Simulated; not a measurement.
# SiRu: a normal mode against strain

How does the energy of SiRu (Pm-3m, No. 221; 2 atoms in the cell) change over two coordinates at once? A grid of runs gives the map.

Program: an electronic-structure code. Level of theory: DFT PBE, scalar-relativistic, plane waves, PAW. These are calculated values, not measurements.

9 further runs of the same task are left out: 9 set aside as unsound or not needed.

## 1. Starting point

It takes space group Pm-3m (No. 221, cubic). The conventional cell has a = 2.936 Å, b = 2.936 Å, c = 2.936 Å, α = 90.00°, β = 90.00°, γ = 90.00°. Si (site symmetry m-3m) is surrounded by 8 Ru at 2.54 Å. Ru (site symmetry m-3m) is surrounded by 8 Si at 2.54 Å.

As a file:

```
Si Ru
1.0
     2.93597    0.00000    0.00000
     0.00000    2.93597    0.00000
     0.00000    0.00000    2.93597
Si Ru
1 1
Direct
  0.50000 0.50000 0.50000
  0.00000 0.00000 0.00000
```

It goes back to an entry of the Materials Project, which need not be the stable form.

This cell was relaxed beforehand with the same method: volume 12.65 Å³/atom, gap on the mesh none (metal).

## 2. Plan of the scan

The energy is mapped over a normal mode and a strain (zone-centre modes of the cell shown) (x along [1 0 0], y along [0 1 0], z along [0 0 1] of the conventional cell).

- amplitude of mode 4 (221 cm⁻¹), largest displacement in the unstrained cell: 11 values from −0.305 to 0.305 Å
- equal normal strain along x, y and z: 7 values from −2.50 to 2.50 %

Nothing else is relaxed (the pattern is fixed in fractional coordinates). Energies count from the relaxed high-symmetry cell. Points are written as (first, second).

The modes come from a phonon run on the reference cell, made beforehand.

The patterns, per unit of each coordinate (Å):

```csv
atom,x1,y1,z1
Si1,1.000,0.000,0.000
Ru2,-0.278,0.000,0.000
```

Below, 8 of the grid's runs; all are launched alike.

## 3. The run at (0.000 Å, 0.83 %)

The input, input.yaml:

```yaml
crystal:
  lattice:
    - [2.9603382776, 0.0, 0.0]
    - [0.0, 2.9603382776, 0.0]
    - [0.0, 0.0, 2.9603382776]
  atoms:
    - { symbol: Si, position: [0.5, 0.5, 0.5] }
    - { symbol: Ru, position: [0.0, 0.0, 0.0] }
basis:
  ecutwfc: 420
kpoints:
  mp_grid: { grid: [16, 16, 16] }
hamiltonian:
  xc: pbe
scf:
  occupations: { method: gaussian, width: 0.15 }
output:
  forces: true
  stress: true
  eigenvalues: true
  write_density: true
  write_potential: true
  elf: true
  volumetric_format: npy
```

Run with:

```bash
$ dft run input.yaml --threads 1 --pin off --max-ram 2048MiB --backend cpu --events-out ev --progress --plain --runs-dir out
```

The log of the run, cut to the lines that bear on the results:

```text
Warning: RAYON_NUM_THREADS=1 ignored (pool sized by the plan → 1); use --threads N
[...]
Pseudopotentials: kind: paw
Pseudopotential: Si, paw, valence charge 4, recommended cutoff 420 eV (normal), Si.paw
Pseudopotential: Ru, paw, valence charge 16, recommended cutoff 420 eV (normal), Ru.paw
Functional definition: PBE
[...]
Crystal: 2 atoms, lattice volume = 25.943 Å³
Basis set: ecut = 420 eV, 485 PW (Γ), exchange–correlation on 40×40×40 points (8 copies of the dense FFT grid, shifted against one another)
Bands: 14, of which v1, the nominal top of the filled ones, is band 10 counted from 1 (9 counted from 0)
Symmetry: 48 space group operations
Space group: Pm-3m (ITA 221), of the structure as read, at distance tolerance 3.0e-5 Å
k-points: 165 of 4096
[...]
SCF iter   1: F=—  HF=-6515.742589 eV  |F-HF|=—  |Δ(HF+E_count)|=         —  Δρ=5.50e-3  dr2=8.93e-3  ethr=1.77e-3  ⟨swp⟩=5.1  Hψ=12304  notcnv=0
[...]
SCF iter   6: F=-6515.740473 eV  HF=-6515.740473 eV  |F-HF|=1.26e-10  |Δ(HF+E_count)|=   1.99e-9  Δρ=1.66e-6  dr2=3.43e-10  ethr=3.81e-11  ⟨swp⟩=4.9  Hψ=11372  notcnv=0
[...]
SCF converged after 6 iterations
Free energy (F): -6515.740473 eV
[...]
E sigma→0 (E₀):  -6515.738458 eV
Entropy (-TS):   -0.004030 eV (-2.015 meV/atom)
Fermi energy:    18.665079 eV
[...]
--- Forces (eV/Å), atoms counted from 1 ---
  atom   1  Si     0.00000000     0.00000000     0.00000000
  atom   2  Ru    -0.00000000     0.00000000    -0.00000000
[...]
--- Stress (GPa, compression-positive) ---
       -5.759250       0.000000       0.000000
        0.000000      -5.759250       0.000000
        0.000000       0.000000      -5.759250
  P = ⅓ Tr σ = -5.7592 GPa (-57.592 kbar)
--- Band table (eV; the first three rows and the last of 165) ---
  k-point 0: bands = ["-54.2439", "-24.1827", "-24.1827", "-24.1827", "5.7728", "13.7904", "13.7904", "17.7408", "17.7408", "17.7408", "21.1491", "21.1491", "21.1491", "27.8362"]
[...]
```

Wall time 3.7 s (1 thread of Arm Neoverse V1, shared host); peak memory 0.33 GiB.

Density in a lattice plane of the grid's cell (edges 2.96 and 2.96 Å, at 0.000 of the third edge), which holds Ru.

Ten even steps from ' ' (0.23 e/Å³) to '@' (10.08 e/Å³):
```
@@@@%%##++--::..                  ..::--++##%%@@
%%%%##**==--..                      ..--==**##%%
******==--::..                      ..::--==****
====--::::..                          ..::::--==
::::......                              ......::
..                                              
                                                
                                                
                                                
                                                
                                                
                                                
                                                
..                                              
::::......                              ......::
====--::::..                          ..::::--==
******==--::..                      ..::--==****
%%%%##**==--..                      ..--==**##%%
@@@@%%##++--::..                  ..::--++##%%@@
@@@@@@%%**==::..                  ..::==**%%@@@@
```
Columns run along the first of these edges and rows up along the second, over one cell in 24 and 20 even steps from the bottom left corner. Atoms in the plane (fractional): Ru at (0.00, 0.00).

ELF in the same plane.

Values, 12 rows by 12 columns:
```
0.40 0.56 0.64 0.45 0.21 0.24 0.31 0.24 0.21 0.45 0.64 0.56
0.61 0.64 0.58 0.37 0.22 0.26 0.32 0.26 0.22 0.37 0.58 0.64
0.47 0.45 0.37 0.26 0.23 0.29 0.32 0.29 0.23 0.26 0.37 0.45
0.22 0.21 0.22 0.23 0.27 0.30 0.32 0.30 0.27 0.23 0.22 0.21
0.23 0.24 0.26 0.29 0.30 0.31 0.31 0.31 0.30 0.29 0.26 0.24
0.31 0.31 0.32 0.32 0.32 0.31 0.30 0.31 0.32 0.32 0.32 0.31
0.23 0.24 0.26 0.29 0.30 0.31 0.31 0.31 0.30 0.29 0.26 0.24
0.22 0.21 0.22 0.23 0.27 0.30 0.32 0.30 0.27 0.23 0.22 0.21
0.47 0.45 0.37 0.26 0.23 0.29 0.32 0.29 0.23 0.26 0.37 0.45
0.61 0.64 0.58 0.37 0.22 0.26 0.32 0.26 0.22 0.37 0.58 0.64
0.40 0.56 0.64 0.45 0.21 0.24 0.31 0.24 0.21 0.45 0.64 0.56
0.13 0.40 0.61 0.47 0.22 0.23 0.31 0.23 0.22 0.47 0.61 0.40
```
Columns run along the first of these edges and rows up along the second, over one cell in 12 and 12 even steps from the bottom left corner. Atoms in the plane (fractional): Ru at (0.00, 0.00).

Both are smooth fields of the valence electrons: close to the nuclei they are not physical.

The highest ELF values outside the cores: 0.66 on the Si–Ru line, 0.9 Å from Si.

On the map this point reads 0.011 eV.

## 4. The run at (−0.122 Å, 2.50 %)

The input, input.yaml:

```yaml
crystal:
  lattice:
    - [3.0093689721, 0.0, 0.0]
    - [0.0, 3.0093689721, 0.0]
    - [0.0, 0.0, 3.0093689721]
  atoms:
    - { symbol: Si, position: [0.4584464381, 0.5, 0.5] }
    - { symbol: Ru, position: [0.0115467675, 0.0, 0.0] }
basis:
  ecutwfc: 420
kpoints:
  mp_grid: { grid: [16, 16, 16] }
hamiltonian:
  xc: pbe
scf:
  occupations: { method: gaussian, width: 0.15 }
output:
  forces: true
  stress: true
  eigenvalues: true
```

Run with:

```bash
$ dft run input.yaml --threads 1 --pin off --max-ram 2048MiB --backend cpu --events-out ev --progress --plain --runs-dir out
```

The log of the run, cut to the lines that bear on the results:

```text
[...]
SCF converged after 6 iterations
Free energy (F): -6515.622819 eV
[...]
E sigma→0 (E₀):  -6515.620847 eV
Entropy (-TS):   -0.003945 eV (-1.972 meV/atom)
Fermi energy:    17.570815 eV
[...]
--- Forces (eV/Å), atoms counted from 1 ---
  atom   1  Si     0.38555827     0.00000000     0.00000000
  atom   2  Ru    -0.38556113     0.00000000     0.00000000
[...]
--- Stress (GPa, compression-positive) ---
      -13.962944      -0.000000       0.000000
       -0.000000     -13.879904       0.000000
        0.000000       0.000000     -13.879904
  P = ⅓ Tr σ = -13.9076 GPa (-139.076 kbar)
--- Band table (eV; the first three rows and the last of 405) ---
  k-point 0: bands = ["-55.2612", "-25.2138", "-25.2138", "-25.1926", "5.0925", "12.9965", "12.9990", "16.6430", "16.6594", "16.6594", "20.0309", "20.0309", "20.1195", "26.4528"]
[...]
```

Run time: 13 s. Hardware: 1 thread of Arm Neoverse V1, shared host; peak memory 0.45 GiB.

That is 0.129 eV from the zero.

## 5. Grid point (−0.122 Å, 0.83 %)

input.yaml, as its differences from that of step 4:

```diff
@@ -2,5 +2,5 @@
   lattice:
-    - [3.0093689721, 0.0, 0.0]
-    - [0.0, 3.0093689721, 0.0]
-    - [0.0, 0.0, 3.0093689721]
+    - [2.9603382776, 0.0, 0.0]
+    - [0.0, 2.9603382776, 0.0]
+    - [0.0, 0.0, 2.9603382776]
   atoms:
```

Run with:

```bash
$ dft run input.yaml --threads 1 --pin off --max-ram 2048MiB --backend cpu --events-out ev --progress --plain --runs-dir out
```

The log of the run, cut to the lines that bear on the results:

```text
Warning: RAYON_NUM_THREADS=1 ignored (pool sized by the plan → 1); use --threads N
[...]
[... 4 set-up lines as earlier in the session ...]
[...]
Crystal: 2 atoms, lattice volume = 25.943 Å³
Basis set: ecut = 420 eV, 485 PW (Γ), exchange–correlation on 40×40×40 points (8 copies of the dense FFT grid, shifted against one another)
Bands: 14, of which v1, the nominal top of the filled ones, is band 10 counted from 1 (9 counted from 0)
Symmetry: 8 space group operations
Space group: P4mm (ITA 99), of the structure as read, at distance tolerance 3.0e-5 Å
k-points: 405 of 4096 (time reversal used)
[...]
SCF iter   1: F=—  HF=-6515.698886 eV  |F-HF|=—  |Δ(HF+E_count)|=         —  Δρ=5.03e-3  dr2=6.60e-3  ethr=1.77e-3  ⟨swp⟩=5.1  Hψ=30378  notcnv=0
[...]
SCF iter   6: F=-6515.697267 eV  HF=-6515.697267 eV  |F-HF|=4.16e-9  |Δ(HF+E_count)|=   3.07e-8  Δρ=5.85e-6  dr2=6.17e-9  ethr=4.97e-10  ⟨swp⟩=3.0  Hψ=20466  notcnv=0
[...]
SCF converged after 6 iterations
Free energy (F): -6515.697267 eV
[...]
E sigma→0 (E₀):  -6515.695387 eV
Entropy (-TS):   -0.003759 eV (-1.880 meV/atom)
Fermi energy:    18.696834 eV
[...]
--- Forces (eV/Å), atoms counted from 1 ---
  atom   1  Si     0.58316373     0.00000000     0.00000000
  atom   2  Ru    -0.58322369     0.00000000     0.00000000
[...]
--- Stress (GPa, compression-positive) ---
       -4.075502      -0.000000       0.000000
       -0.000000      -3.662923       0.000000
        0.000000       0.000000      -3.662923
  P = ⅓ Tr σ = -3.8004 GPa (-38.004 kbar)
--- Band table (eV; the first three rows and the last of 405) ---
  k-point 0: bands = ["-54.2492", "-24.1993", "-24.1993", "-24.1773", "5.7788", "13.7368", "13.7428", "17.6752", "17.6953", "17.6953", "21.2170", "21.2170", "21.3019", "27.7301"]
[...]
```

It took 11 s on 1 thread of Arm Neoverse V1, shared host; peak memory 0.44 GiB.

That is 0.055 eV from the zero.

## 6. The run at (−0.244 Å, 0.83 %)

input.yaml, as its differences from that of step 5:

```diff
@@ -6,4 +6,4 @@
   atoms:
-    - { symbol: Si, position: [0.4584464381, 0.5, 0.5] }
-    - { symbol: Ru, position: [0.0115467675, 0.0, 0.0] }
+    - { symbol: Si, position: [0.4168928761, 0.5, 0.5] }
+    - { symbol: Ru, position: [0.0230935349, 0.0, 0.0] }
 basis:
@@ -20 +20,5 @@
   eigenvalues: true
+  write_density: true
+  write_potential: true
+  elf: true
+  volumetric_format: npy
```

Run with:

```bash
$ dft run input.yaml --threads 1 --pin off --max-ram 2048MiB --backend cpu --events-out ev --progress --plain --runs-dir out
```

The log of the run, cut to the lines that bear on the results:

```text
[...]
SCF converged after 6 iterations
Free energy (F): -6515.543595 eV
[...]
E sigma→0 (E₀):  -6515.541864 eV
Entropy (-TS):   -0.003461 eV (-1.730 meV/atom)
Fermi energy:    18.729627 eV
[...]
--- Forces (eV/Å), atoms counted from 1 ---
  atom   1  Si     1.41596173     0.00000000     0.00000000
  atom   2  Ru    -1.41599378     0.00000000     0.00000000
[...]
--- Stress (GPa, compression-positive) ---
        0.065810      -0.000000       0.000000
       -0.000000       3.121710       0.000000
        0.000000       0.000000       3.121710
  P = ⅓ Tr σ = 2.1031 GPa (21.031 kbar)
--- Band table (eV; the first three rows and the last of 405) ---
  k-point 0: bands = ["-54.2664", "-24.2490", "-24.2490", "-24.1640", "5.7910", "13.5797", "13.6210", "17.4808", "17.5804", "17.5804", "21.3873", "21.3873", "21.7332", "27.3003"]
[...]
```

Wall time 16 s (1 thread of Arm Neoverse V1, shared host); peak memory 0.43 GiB.

Density in a lattice plane of the grid's cell (edges 2.96 and 2.96 Å, at 0.000 of the third edge), which holds Ru.

Ten even steps from ' ' (0.20 e/Å³) to '@' (10.08 e/Å³):
```
@@@@@@%%**==--..                    ..::==**%%@@
%%%%%%##++==::..                    ..::--++##%%
******++==::..                        ..::==++**
======--::....                          ..::----
::::::....                                ....::
....                                            
                                                
                                                
                                                
                                                
                                                
                                                
                                                
....                                            
::::::....                                ....::
======--::....                          ..::----
******++==::..                        ..::==++**
%%%%%%##++==::..                    ..::--++##%%
@@@@@@%%**==--..                    ..::==**%%@@
@@@@@@%%##++--..                    ..--++##%%@@
```
Columns run along the first of these edges and rows up along the second, over one cell in 24 and 20 even steps from the bottom left corner. Atoms in the plane (fractional): Ru at (0.02, 0.00).

ELF in the same plane.

Ten even steps from '0' (0.16) to '9' (0.66):
```
235899742112231102478975
667999641112232102478998
999998531112232101368999
998876421122322101246899
665543221222322111123556
332222112223222111111223
111111122233222111111111
111112233332222111111111
222333333332222111222222
333333333332222112222223
222333333332222111222222
111112233332222111111111
111111122233222111111111
332222112223222111111223
665543221222322111123556
998876421122322101246899
999998531112232101368999
667999641112232102478998
235899742112231102478975
003689752112221102478863
```
Columns run along the first of these edges and rows up along the second, over one cell in 24 and 20 even steps from the bottom left corner. Atoms in the plane (fractional): Ru at (0.02, 0.00).

Both are smooth fields of the valence electrons: close to the nuclei they are not physical.

The highest ELF values outside the cores: 0.68 on the Si–Ru line, 0.9 Å from Si.

Energy on the map's scale: 0.208 eV.

(Continued in part 2 of 2.)
